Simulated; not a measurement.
# Hexamethyldisiloxane (C6H18OSi2): a spread of methods and bases, part 2 of 2

Gaussian basis; the settings change from run to run.

### Step 8. revPBE/6-31G*

Options: atoms shaken by 0.15 Å, the search for lower states set to light.

in.yaml

```yaml
crystal:
  periodic: [false, false, false]
  atoms:
    - {symbol: C, position_ang: [1.819647, -1.298507, 1.418684]}
    - {symbol: Si, position_ang: [1.356298, 0.053985, 0.258652]}
    - {symbol: C, position_ang: [2.122987, -0.406779, -1.370920]}
    - {symbol: C, position_ang: [2.394318, 1.755778, 0.835498]}
    - {symbol: O, position_ang: [-0.127475, 0.552213, 0.324607]}
    - {symbol: Si, position_ang: [-1.652696, 0.242623, -0.280506]}
    - {symbol: C, position_ang: [-1.713191, -0.586873, -1.925299]}
    - {symbol: C, position_ang: [-2.668049, 1.587525, 0.151125]}
    - {symbol: C, position_ang: [-2.116840, -1.584884, 0.871401]}
    - {symbol: H, position_ang: [1.397336, -1.956455, 1.396834]}
    - {symbol: H, position_ang: [2.819100, -1.346877, 1.736256]}
    - {symbol: H, position_ang: [1.447534, -0.906672, 2.460180]}
    - {symbol: H, position_ang: [1.713075, -1.289930, -1.724497]}
    - {symbol: H, position_ang: [1.756208, 0.126065, -1.980709]}
    - {symbol: H, position_ang: [3.190658, -0.654437, -1.173469]}
    - {symbol: H, position_ang: [2.490012, 2.579646, 0.130303]}
    - {symbol: H, position_ang: [2.045229, 2.033254, 1.803031]}
    - {symbol: H, position_ang: [3.354812, 1.480206, 0.671485]}
    - {symbol: H, position_ang: [-1.299365, 0.296446, -2.746714]}
    - {symbol: H, position_ang: [-2.601843, -0.546005, -2.568684]}
    - {symbol: H, position_ang: [-1.074904, -1.030735, -2.190494]}
    - {symbol: H, position_ang: [-2.442164, 2.426750, -0.184663]}
    - {symbol: H, position_ang: [-2.917628, 1.931451, 1.090222]}
    - {symbol: H, position_ang: [-3.580156, 1.568666, -0.037924]}
    - {symbol: H, position_ang: [-2.117661, -0.917609, 2.052247]}
    - {symbol: H, position_ang: [-1.734640, -2.059948, 0.666408]}
    - {symbol: H, position_ang: [-3.029011, -1.679464, 0.620756]}
basis:
  gaussian: {orbitals: "6-31G*"}
hamiltonian: {xc: {name: revPBE}}
scf: {lower_state_search: light}
output: {forces: true}
```

Launch:

```sh
dft run in.yaml --threads 4 --pin off --events-out ev --progress --plain --max-ram 66560MiB --backend cpu
```

What it wrote, cut to the lines that bear on the results:

```text
Functional definition: revPBE
  name "revPBE"
  cite "Zhang & Yang, Phys. Rev. Lett. 80, 890 (1998) doi:10.1103/PhysRevLett.80.890"
  cite "Perdew, Burke & Ernzerhof, Phys. Rev. Lett. 77, 3865 (1996) doi:10.1103/PhysRevLett.77.3865"
[...]
2349 factors; their error is unknown
[...]
mean field -24291.04083693 eV, -892.6792856984 hartree, gradient 1.7e-5 eV, S^2 0.000000; 0 other end points of the search recorded, 0 dependent functions left out
[...]
reference -24291.04088407 eV, -892.6792874305 hartree; 45, 45 occupied and 134, 134 virtual orbitals, 2349 factors
Total energy: -24291.04088407 eV, -892.6792874305 hartree
Atom 0 at     1.819647    -1.298507     1.418684 Å, force    12.227088    24.875677     4.372487 eV/Å
Atom 1 at     1.356298     0.053985     0.258652 Å, force     5.461916     1.866765     0.559290 eV/Å
[...]
Atom 17 at     3.354812     1.480206     0.671485 Å, force     4.001256    -1.567500     1.011985 eV/Å
Atom 18 at    -1.299365     0.296446    -2.746714 Å, force    -0.435892    -0.621829     1.754408 eV/Å
Atom 19 at    -2.601843    -0.546005    -2.568684 Å, force    -0.717230    -1.241784     0.703425 eV/Å
Atom 20 at    -1.074904    -1.030735    -2.190494 Å, force    16.392172   -13.658418    -6.123345 eV/Å
Atom 21 at    -2.442164     2.426750    -0.184663 Å, force     3.064597     8.026008    -4.140635 eV/Å
Atom 22 at    -2.917628     1.931451     1.090222 Å, force     0.866368    -0.166332     3.843208 eV/Å
Atom 23 at    -3.580156     1.568666    -0.037924 Å, force    -9.041642    -1.365501    -3.327720 eV/Å
Atom 24 at    -2.117661    -0.917609     2.052247 Å, force     0.402720    -2.955364    -3.217078 eV/Å
Atom 25 at    -1.734640    -2.059948     0.666408 Å, force    42.505652   -51.637259   -20.844358 eV/Å
Atom 26 at    -3.029011    -1.679464     0.620756 Å, force    -7.260330    -1.078289    -1.466193 eV/Å
Dipole moment:    -0.357000     0.160183    -0.352552 e Å
```

It took 3 s on 4 threads of AMD EPYC 7R13, shared host.

Largest force 72.350 eV/Å, dipole 2.53 D.

### Step 9. revPBE/def2-TZVPD

This run has charge -1, multiplicity 2, a point charge of 2.00 e beside it, the search for lower states set to off.

in.yaml

```yaml
crystal:
  periodic: [false, false, false]
  atoms:
    - {symbol: C, position_ang: [1.797152, -1.162075, 1.532096]}
    - {symbol: Si, position_ang: [1.548594, 0.186510, 0.262088]}
    - {symbol: C, position_ang: [2.159837, -0.391963, -1.407037]}
    - {symbol: C, position_ang: [2.445534, 1.737263, 0.779617]}
    - {symbol: O, position_ang: [-0.046149, 0.555747, 0.162902]}
    - {symbol: Si, position_ang: [-1.576497, 0.078558, -0.183113]}
    - {symbol: C, position_ang: [-1.687092, -0.395870, -1.987556]}
    - {symbol: C, position_ang: [-2.702106, 1.520697, 0.178027]}
    - {symbol: C, position_ang: [-2.030622, -1.384999, 0.887410]}
    - {symbol: H, position_ang: [1.283743, -2.082211, 1.240711]}
    - {symbol: H, position_ang: [2.858692, -1.396999, 1.651203]}
    - {symbol: H, position_ang: [1.409994, -0.857093, 2.507840]}
    - {symbol: H, position_ang: [1.654535, -1.309841, -1.719315]}
    - {symbol: H, position_ang: [1.981630, 0.366286, -2.174036]}
    - {symbol: H, position_ang: [3.233896, -0.596799, -1.381202]}
    - {symbol: H, position_ang: [2.292824, 2.536491, 0.049837]}
    - {symbol: H, position_ang: [2.080069, 2.092438, 1.746551]}
    - {symbol: H, position_ang: [3.521443, 1.563189, 0.868994]}
    - {symbol: H, position_ang: [-1.388838, 0.436721, -2.630069]}
    - {symbol: H, position_ang: [-2.709091, -0.677540, -2.256652]}
    - {symbol: H, position_ang: [-1.037224, -1.244753, -2.216066]}
    - {symbol: H, position_ang: [-2.430609, 2.386742, -0.431019]}
    - {symbol: H, position_ang: [-2.632172, 1.814823, 1.228387]}
    - {symbol: H, position_ang: [-3.745939, 1.273129, -0.034112]}
    - {symbol: H, position_ang: [-1.928343, -1.141338, 1.948148]}
    - {symbol: H, position_ang: [-1.389424, -2.245385, 0.677783]}
    - {symbol: H, position_ang: [-3.065638, -1.692029, 0.712184]}
basis:
  gaussian: {orbitals: def2-TZVPD, point_charges: [{charge: 2.00, position_ang: [6.868, -0.007, -0.403]}]}
total_charge: -1
magnetization: {spin_polarized: true, initial_magnetization: 1}
hamiltonian: {xc: {name: revPBE}}
scf: {lower_state_search: off}
output: {forces: true}
```

Launch:

```sh
dft run in.yaml --threads 4 --pin off --events-out ev --progress --plain --max-ram 66560MiB --backend cuda --devices 0, --max-vram 37GiB
```

What it wrote, cut to the lines that bear on the results:

```text
Functional definition: revPBE
  name "revPBE"
  cite "Zhang & Yang, Phys. Rev. Lett. 80, 890 (1998) doi:10.1103/PhysRevLett.80.890"
  cite "Perdew, Burke & Ernzerhof, Phys. Rev. Lett. 77, 3865 (1996) doi:10.1103/PhysRevLett.77.3865"
[...]
2696 factors; their error is unknown
[...]
a density is far from that of the atoms, so the factors are made again for it
3872 factors; integrals over basis functions are off by at most 8.8e-4 eV
mean field -24332.92295881 eV, -894.2184252888 hartree, gradient 8.6e-6 eV, S^2 0.750115; 0 other end points of the search recorded, 0 dependent functions left out
[...]
reference -24332.92307979 eV, -894.2184297346 hartree; 46, 45 occupied and 464, 465 virtual orbitals, 3872 factors
Total energy: -24332.92307979 eV, -894.2184297346 hartree
Atom 0 at     1.797152    -1.162075     1.532096 Å, force     0.850661     0.501564    -0.245006 eV/Å
[...]
Atom 19 at    -2.709091    -0.677540    -2.256652 Å, force    -0.231166    -0.052327    -0.086929 eV/Å
Atom 20 at    -1.037224    -1.244753    -2.216066 Å, force     0.137219    -0.227516    -0.112660 eV/Å
Atom 21 at    -2.430609     2.386742    -0.431019 Å, force     0.049913     0.243267    -0.152517 eV/Å
Atom 22 at    -2.632172     1.814823     1.228387 Å, force    -0.015898     0.082208     0.258436 eV/Å
Atom 23 at    -3.745939     1.273129    -0.034112 Å, force    -0.243966    -0.053016    -0.046468 eV/Å
Atom 24 at    -1.928343    -1.141338     1.948148 Å, force     0.105486     0.057136     0.264690 eV/Å
Atom 25 at    -1.389424    -2.245385     0.677783 Å, force     0.182189    -0.256912     0.032096 eV/Å
Atom 26 at    -3.065638    -1.692029     0.712184 Å, force    -0.252843    -0.068374    -0.018473 eV/Å
Dipole moment:    -5.855784     0.104989     0.099197 e Å
Checks for a lower state left out: stability, starts, cluster_reference, orbital_swaps, neighbouring_geometries, increment
```

Run time: 17 s. Hardware: 1 × H100 (card shared with other runs) with 4 threads of AMD EPYC 7R13, shared host.

Largest force 4.622 eV/Å, ⟨S²⟩ 0.750.

### Step 10. r2SCAN/6-31G

This run has rVV10 dispersion, the search for lower states set to full.

Changes to in.yaml since step 9:

```diff
@@ -31,7 +31,4 @@
 basis:
-  gaussian: {orbitals: def2-TZVPD, point_charges: [{charge: 2.00, position_ang: [6.868, -0.007, -0.403]}]}
-total_charge: -1
-magnetization: {spin_polarized: true, initial_magnetization: 1}
-hamiltonian: {xc: {name: revPBE}}
-scf: {lower_state_search: off}
-output: {forces: true}
+  gaussian: {orbitals: 6-31G}
+hamiltonian: {xc: {name: r2SCAN}, dispersion: rvv10}
+scf: {lower_state_search: full}
```

Launch:

```sh
dft run in.yaml --threads 4 --pin off --events-out ev --progress --plain --max-ram 66560MiB --backend cpu
```

What it wrote, cut to the lines that bear on the results:

```text
Functional definition: r2SCAN+rVV10
  name "r2SCAN+rVV10"
  cite "Furness, Kaplan, Ning, Perdew & Sun, J. Phys. Chem. Lett. 11, 8208 (2020) doi:10.1021/acs.jpclett.0c02405"
  cite "Furness, Kaplan, Ning, Perdew & Sun, J. Phys. Chem. Lett. 11, 9248 (2020) doi:10.1021/acs.jpclett.0c03077"
  cite "Vydrov & Van Voorhis, J. Chem. Phys. 133, 244103 (2010) doi:10.1063/1.3521275"
  cite "Sabatini, Gorni & de Gironcoli, Phys. Rev. B 87, 041108(R) (2013) doi:10.1103/PhysRevB.87.041108"
  cite "Ning et al., Phys. Rev. B 106, 075422 (2022) doi:10.1103/PhysRevB.106.075422"
  parent "r2scan"
[...]
1693 factors; integrals over basis functions are off by at most 1.9e-4 eV
[...]
mean field -24307.36092970 eV, -893.2790380455 hartree, gradient 3.8e-5 eV, S^2 0.000000; 0 other end points of the search recorded, 0 dependent functions left out
reference -24307.36094135 eV, -893.2790384737 hartree; 45, 45 occupied and 80, 80 virtual orbitals, 1693 factors
Total energy: -24307.36094135 eV, -893.2790384737 hartree
```

It took 6.5 s on 4 threads of AMD EPYC 7R13, shared host.

### Step 11. All runs side by side

| level | charge | multiplicity | geometry | functions | energy (eV) | time |
| --- | --- | --- | --- | --- | --- | --- |
| CAM-B3LYP/x2c-TZVPPall | 0 | 1 | relaxed | 553 | -24360.276 | 7.5 s |
| rPW86-PBE/def2-mTZVPP | 1 | 2 | relaxed | 282 | -24352.645 | 32 s |
| SVWN5/def2-mTZVPP | 0 | 1 | shaken | 282 | -24183.014 | 4 s |
| wB97M-V/def2-mTZVPP | 0 | 1 | shaken | 282 | -24316.393 | 12 s |
| HSE06/def2-TZVPP | 0 | 1 | relaxed | 553 | -24309.399 | 18 s |
| B2GP-PLYP/def2-TZVP | 0 | 3 | relaxed | 399 | -24300.643 | 98 s |
| revPBE/6-31G* | 0 | 1 | shaken | 179 | -24291.041 | 3 s |
| revPBE/def2-TZVPD | -1 | 2 | relaxed, point charge | 510 | -24332.923 | 17 s |
| r2SCAN/6-31G | 0 | 1 | relaxed | 125 | -24307.361 | 6.5 s |

### Step 12. Results

This closing draws on all 2 parts.

| quantity | value |
| --- | --- |
| runs | 9 |
| quickest | revPBE/6-31G*, 3 s |
| slowest | B2GP-PLYP/def2-TZVP, 98 s |
| spread of total energies, same state and geometry | 52.9 eV |

**Reading.** B2GP-PLYP/def2-TZVP took 32 times as long as revPBE/6-31G*. The jobs differ in tasks and options as well as level. The totals spread over 53 eV; they can't be compared across methods or bases. Some of these runs are scalar-relativistic and others not, which shifts the totals of all-electron atoms past neon by eV; core potentials, where a basis has them, take the core out of the total altogether.
